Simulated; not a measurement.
# C6H6O2: single points with varied inputs, part 2 of 2

Gaussian basis; the settings change from run to run.

### 8 B97/6-31G*

Set apart from the defaults: atoms shaken by 0.15 Å, density fitting with cc-pVTZ-jkfit.

in.yaml

```yaml
crystal:
  periodic: [false, false, false]
  atoms:
    - {symbol: O, position_ang: [0.681703, -2.168142, 1.856067]}
    - {symbol: C, position_ang: [0.469355, -0.584559, 0.763155]}
    - {symbol: C, position_ang: [1.564036, -0.591307, 0.261679]}
    - {symbol: C, position_ang: [1.160723, 0.606524, -1.095986]}
    - {symbol: C, position_ang: [0.057295, 0.986075, -1.221298]}
    - {symbol: C, position_ang: [-0.752588, 0.372258, -0.304177]}
    - {symbol: O, position_ang: [-2.401297, 1.067783, -0.497665]}
    - {symbol: C, position_ang: [-0.668360, -0.550377, 0.615652]}
    - {symbol: H, position_ang: [0.232103, -1.868084, 2.235419]}
    - {symbol: H, position_ang: [2.712063, -1.031664, 0.235816]}
    - {symbol: H, position_ang: [2.562839, 0.892401, -1.510592]}
    - {symbol: H, position_ang: [-0.344653, 1.726789, -2.043060]}
    - {symbol: H, position_ang: [-2.488509, 1.749433, -1.298262]}
    - {symbol: H, position_ang: [-1.571535, -0.429265, 1.211513]}
basis:
  gaussian: {orbitals: "6-31G*", fitting: {mean_field: cc-pVTZ-jkfit}}
hamiltonian: {xc: {name: B97}}
output: {forces: true}
```

Started as:

```
> dft run in.yaml --threads 2 --pin off --events-out ev --progress --plain --max-ram 32768MiB --backend cpu
```

Log:

```text
Functional definition: B97
  name "B97"
  cite "Becke, J. Chem. Phys. 107, 8554 (1997) doi:10.1063/1.475007"
  parameter cx = 0.1943
  parameter cx0 = 0.8094
  parameter cx1 = 0.5073
  parameter cx2 = 0.7481
  parameter css0 = 0.1737
  parameter css1 = 2.3487
  parameter css2 = -2.4868
  parameter cos0 = 0.9454
  parameter cos1 = 0.7471
  parameter cos2 = -4.5961
  exchange = spin_sum(e_x_unif_s*poly(b97_u_x, cx0, cx1, cx2)) + cx*exact_x
  correlation = spin_sum(e_c_pw_same_spin*poly(b97_u_same, css0, css1, css2))
      + integral(e_c_pw_opposite_spin*poly(b97_u_opposite, cos0, cos1, cos2))
812 factors; integrals over basis functions are off by at most 1.5e-1 eV
mean field evaluation 1: about -10372.0346 eV, gradient 9.1e1 eV
mean field evaluation 2: about -10103.2812 eV, gradient 2.3e2 eV
mean field evaluation 4: about -10387.9518 eV, gradient 2.0e1 eV
mean field evaluation 8: about -10389.3202 eV, gradient 1.9e0 eV
mean field evaluation 16: about -10389.3291 eV, gradient 7.3e-4 eV
mean field -10389.32912962 eV, -381.8008033734 hartree, gradient 2.9e-5 eV, S^2 0.000000; 0 other end points of the search recorded, 0 dependent functions left out
the calculation of the forces begins
reference -10389.32914703 eV, -381.8008040130 hartree; 29, 29 occupied and 103, 103 virtual orbitals, 812 factors
Total energy: -10389.32914703 eV, -381.8008040130 hartree
Atom 0 at     0.681703    -2.168142     1.856067 Å, force    35.465025   -21.461794   -31.294076 eV/Å
Atom 1 at     0.469355    -0.584559     0.763155 Å, force    15.018995    -8.955250    10.192987 eV/Å
Atom 2 at     1.564036    -0.591307     0.261679 Å, force    11.030508     3.517398    -8.233626 eV/Å
Atom 3 at     1.160723     0.606524    -1.095986 Å, force    22.560747    -6.561881     3.467990 eV/Å
Atom 4 at     0.057295     0.986075    -1.221298 Å, force   -12.830797     6.542262    -4.607123 eV/Å
Atom 5 at    -0.752588     0.372258    -0.304177 Å, force    -9.489518     4.866100    -4.175868 eV/Å
Atom 6 at    -2.401297     1.067783    -0.497665 Å, force     2.583505    -0.184614    -0.874241 eV/Å
Atom 7 at    -0.668360    -0.550377     0.615652 Å, force   -21.524661     3.055584    -1.261374 eV/Å
Atom 8 at     0.232103    -1.868084     2.235419 Å, force   -35.916297    23.127014    31.225528 eV/Å
Atom 9 at     2.712063    -1.031664     0.235816 Å, force    -3.803084     1.260793     0.475047 eV/Å
Atom 10 at     2.562839     0.892401    -1.510592 Å, force    -4.844070    -0.434322     0.421437 eV/Å
Atom 11 at    -0.344653     1.726789    -2.043060 Å, force     0.706047    -1.385523     1.770933 eV/Å
Atom 12 at    -2.488509     1.749433    -1.298262 Å, force     1.027308    -2.155547     2.221298 eV/Å
Atom 13 at    -1.571535    -0.429265     1.211513 Å, force     0.016295    -1.230220     0.671088 eV/Å
Dipole moment:     0.161201     0.790459    -0.559725 e Å
```

It took 6 s on 2 threads of AMD EPYC 7R13, shared host; peak memory 0.32 GiB.

Largest force 52.914 eV/Å, dipole 4.72 D.

### 9 B3LYP5/def2-mTZVP

Options: multiplicity 3, atoms shaken by 0.08 Å.

in.yaml

```yaml
crystal:
  periodic: [false, false, false]
  atoms:
    - {symbol: O, position_ang: [0.792068, -1.841558, 1.978331]}
    - {symbol: C, position_ang: [0.551463, -0.978824, 0.975904]}
    - {symbol: C, position_ang: [1.472892, -0.415308, 0.048057]}
    - {symbol: C, position_ang: [1.333310, 0.401909, -0.823735]}
    - {symbol: C, position_ang: [-0.030647, 0.927479, -1.198583]}
    - {symbol: C, position_ang: [-1.196165, 0.634488, -0.337198]}
    - {symbol: O, position_ang: [-2.355150, 1.024417, -0.567542]}
    - {symbol: C, position_ang: [-0.867007, -0.399740, 0.676112]}
    - {symbol: H, position_ang: [-0.170286, -1.936671, 2.335190]}
    - {symbol: H, position_ang: [2.539256, -0.801328, 0.410640]}
    - {symbol: H, position_ang: [2.196840, 0.733699, -1.488051]}
    - {symbol: H, position_ang: [-0.291761, 1.680182, -2.054513]}
    - {symbol: H, position_ang: [-2.408845, 1.567376, -1.214784]}
    - {symbol: H, position_ang: [-1.716703, -0.706583, 1.307900]}
basis:
  gaussian: {orbitals: def2-mTZVP}
magnetization: {spin_polarized: true, initial_magnetization: 2}
hamiltonian: {xc: {name: B3LYP5}}
```

The command is unchanged.

Log:

```text
Functional definition: B3LYP5
  name "B3LYP5"
  cite "Stephens, Devlin, Chabalowski & Frisch, J. Phys. Chem. 98, 11623 (1994) doi:10.1021/j100096a001"
  cite "Becke, Phys. Rev. A 38, 3098 (1988) doi:10.1103/PhysRevA.38.3098"
  cite "Lee, Yang & Parr, Phys. Rev. B 37, 785 (1988) doi:10.1103/PhysRevB.37.785"
  cite "Vosko, Wilk & Nusair, Can. J. Phys. 58, 1200 (1980) doi:10.1139/p80-159"
  parameter a0 = 0.2
  parameter ax = 0.72
  parameter ac = 0.81
  exchange = (1 - a0 - ax)*slater_x + ax*b88_x + a0*exact_x
  correlation = (1 - ac)*vwn5_c + ac*lyp_c
1672 factors; their error is unknown
mean field evaluation 1: about -10389.6906 eV, gradient 5.8e1 eV
mean field evaluation 2: about -10367.9773 eV, gradient 8.2e1 eV
mean field evaluation 4: about -10404.0067 eV, gradient 9.6e0 eV
mean field evaluation 8: about -10404.4059 eV, gradient 3.0e-1 eV
mean field evaluation 16: about -10404.3861 eV, gradient 3.9e-3 eV
mean field evaluation 32: about -10403.5076 eV, gradient 4.7e0 eV
mean field -10404.38614432 eV, -382.3541384577 hartree, gradient 5.3e-5 eV, S^2 2.033238; 2 other end points of the search recorded, 0 dependent functions left out
reference -10404.38643800 eV, -382.3541492501 hartree; 30, 28 occupied and 150, 152 virtual orbitals, 1672 factors
Total energy: -10404.38643800 eV, -382.3541492501 hartree
```

Run time: 12 s. Hardware: 2 threads of AMD EPYC 7R13, shared host; peak memory 0.72 GiB.

⟨S²⟩ 2.033.

### 10 SVWN5/aug-cc-pVDZ

Set apart from the defaults: density fitting with cc-pVTZ-jkfit.

in.yaml

```yaml
crystal:
  periodic: [false, false, false]
  atoms:
    - {symbol: O, position_ang: [0.737253, -1.755961, 1.890096]}
    - {symbol: C, position_ang: [0.457197, -0.866281, 0.907214]}
    - {symbol: C, position_ang: [1.513612, -0.433132, 0.112341]}
    - {symbol: C, position_ang: [1.259509, 0.474520, -0.898697]}
    - {symbol: C, position_ang: [-0.020041, 0.957255, -1.132743]}
    - {symbol: C, position_ang: [-1.064003, 0.515119, -0.330406]}
    - {symbol: O, position_ang: [-2.341240, 0.939444, -0.495649]}
    - {symbol: C, position_ang: [-0.829798, -0.396400, 0.690442]}
    - {symbol: H, position_ang: [-0.071386, -1.972700, 2.362199]}
    - {symbol: H, position_ang: [2.509235, -0.813375, 0.300046]}
    - {symbol: H, position_ang: [2.077067, 0.817015, -1.522665]}
    - {symbol: H, position_ang: [-0.206132, 1.669679, -1.929790]}
    - {symbol: H, position_ang: [-2.372220, 1.562130, -1.227036]}
    - {symbol: H, position_ang: [-1.661952, -0.726512, 1.303449]}
basis:
  gaussian: {orbitals: aug-cc-pVDZ, fitting: {mean_field: cc-pVTZ-jkfit}}
hamiltonian: {xc: {name: SVWN5}}
```

Launched as before.

Log:

```text
Functional definition: SVWN5
  name "SVWN5"
  cite "Dirac, Proc. Camb. Phil. Soc. 26, 376 (1930) doi:10.1017/S0305004100016108"
  cite "Slater, Phys. Rev. 81, 385 (1951) doi:10.1103/PhysRev.81.385"
  cite "Vosko, Wilk & Nusair, Can. J. Phys. 58, 1200 (1980) doi:10.1139/p80-159"
  exchange = slater_x
  correlation = vwn5_c
812 factors; integrals over basis functions are off by at most 1.6e-1 eV
mean field evaluation 1: about -10308.1722 eV, gradient 9.0e1 eV
mean field evaluation 2: about -10235.9660 eV, gradient 1.8e2 eV
mean field evaluation 4: about -10326.9916 eV, gradient 2.3e1 eV
mean field evaluation 8: about -10328.2761 eV, gradient 5.5e-1 eV
mean field evaluation 16: about -10328.2756 eV, gradient 4.6e-4 eV
mean field -10328.27562006 eV, -379.5571282805 hartree, gradient 2.0e-5 eV, S^2 0.000000; 0 other end points of the search recorded, 0 dependent functions left out
reference -10328.27570925 eV, -379.5571315583 hartree; 29, 29 occupied and 209, 209 virtual orbitals, 812 factors
Total energy: -10328.27570925 eV, -379.5571315583 hartree
```

Run time: 2.7 s. Hardware: 2 threads of AMD EPYC 7R13, shared host; peak memory 0.42 GiB.

### 11 The runs in one table

| level | charge | multiplicity | geometry | functions | energy (eV) | time |
| --- | --- | --- | --- | --- | --- | --- |
| BLYP/def2-TZVPD | 0 | 1 | scaled | 356 | -10409.616 | 9 s |
| wB97X/def2-mTZVPP | 0 | 1 | relaxed | 192 | -10414.458 | 10 s |
| B2GP-PLYP/def2-SVPD | 0 | 1 | shaken | 214 | -10390.283 | 31 s |
| B97/def2-mTZVPP | 0 | 1 | relaxed | 192 | -10413.713 | 7.5 s |
| BLYP/def2-TZVPP | 0 | 1 | relaxed | 332 | -10414.604 | 6 s |
| PBE0/cc-pVTZ | 0 | 1 | relaxed | 324 | -10405.612 | 14 s |
| B97/6-31G* | 0 | 1 | shaken | 132 | -10389.329 | 6 s |
| B3LYP5/def2-mTZVP | 0 | 3 | shaken | 180 | -10404.386 | 12 s |
| SVWN5/aug-cc-pVDZ | 0 | 1 | relaxed | 238 | -10328.276 | 2.7 s |

### 12 Outcome

The summary covers parts 1 to 2.

```
                                         quantity                      value
                                             runs                          9
                                         quickest   SVWN5/aug-cc-pVDZ, 2.7 s
                                          slowest  B2GP-PLYP/def2-SVPD, 31 s
spread of total energies, same state and geometry                    86.3 eV
```

In words: B2GP-PLYP/def2-SVPD took 11 times as long as SVWN5/aug-cc-pVDZ. The jobs differ in tasks and options as well as level. The totals spread over 86 eV; they can't be compared across methods or bases. At the PBE0-D4/def2-TZVP geometry and in the same state, runs without warnings or point charges leave forces up to 0.94 eV/Å (BLYP/def2-TZVPP), against 52.9 eV/Å where the atoms were moved.
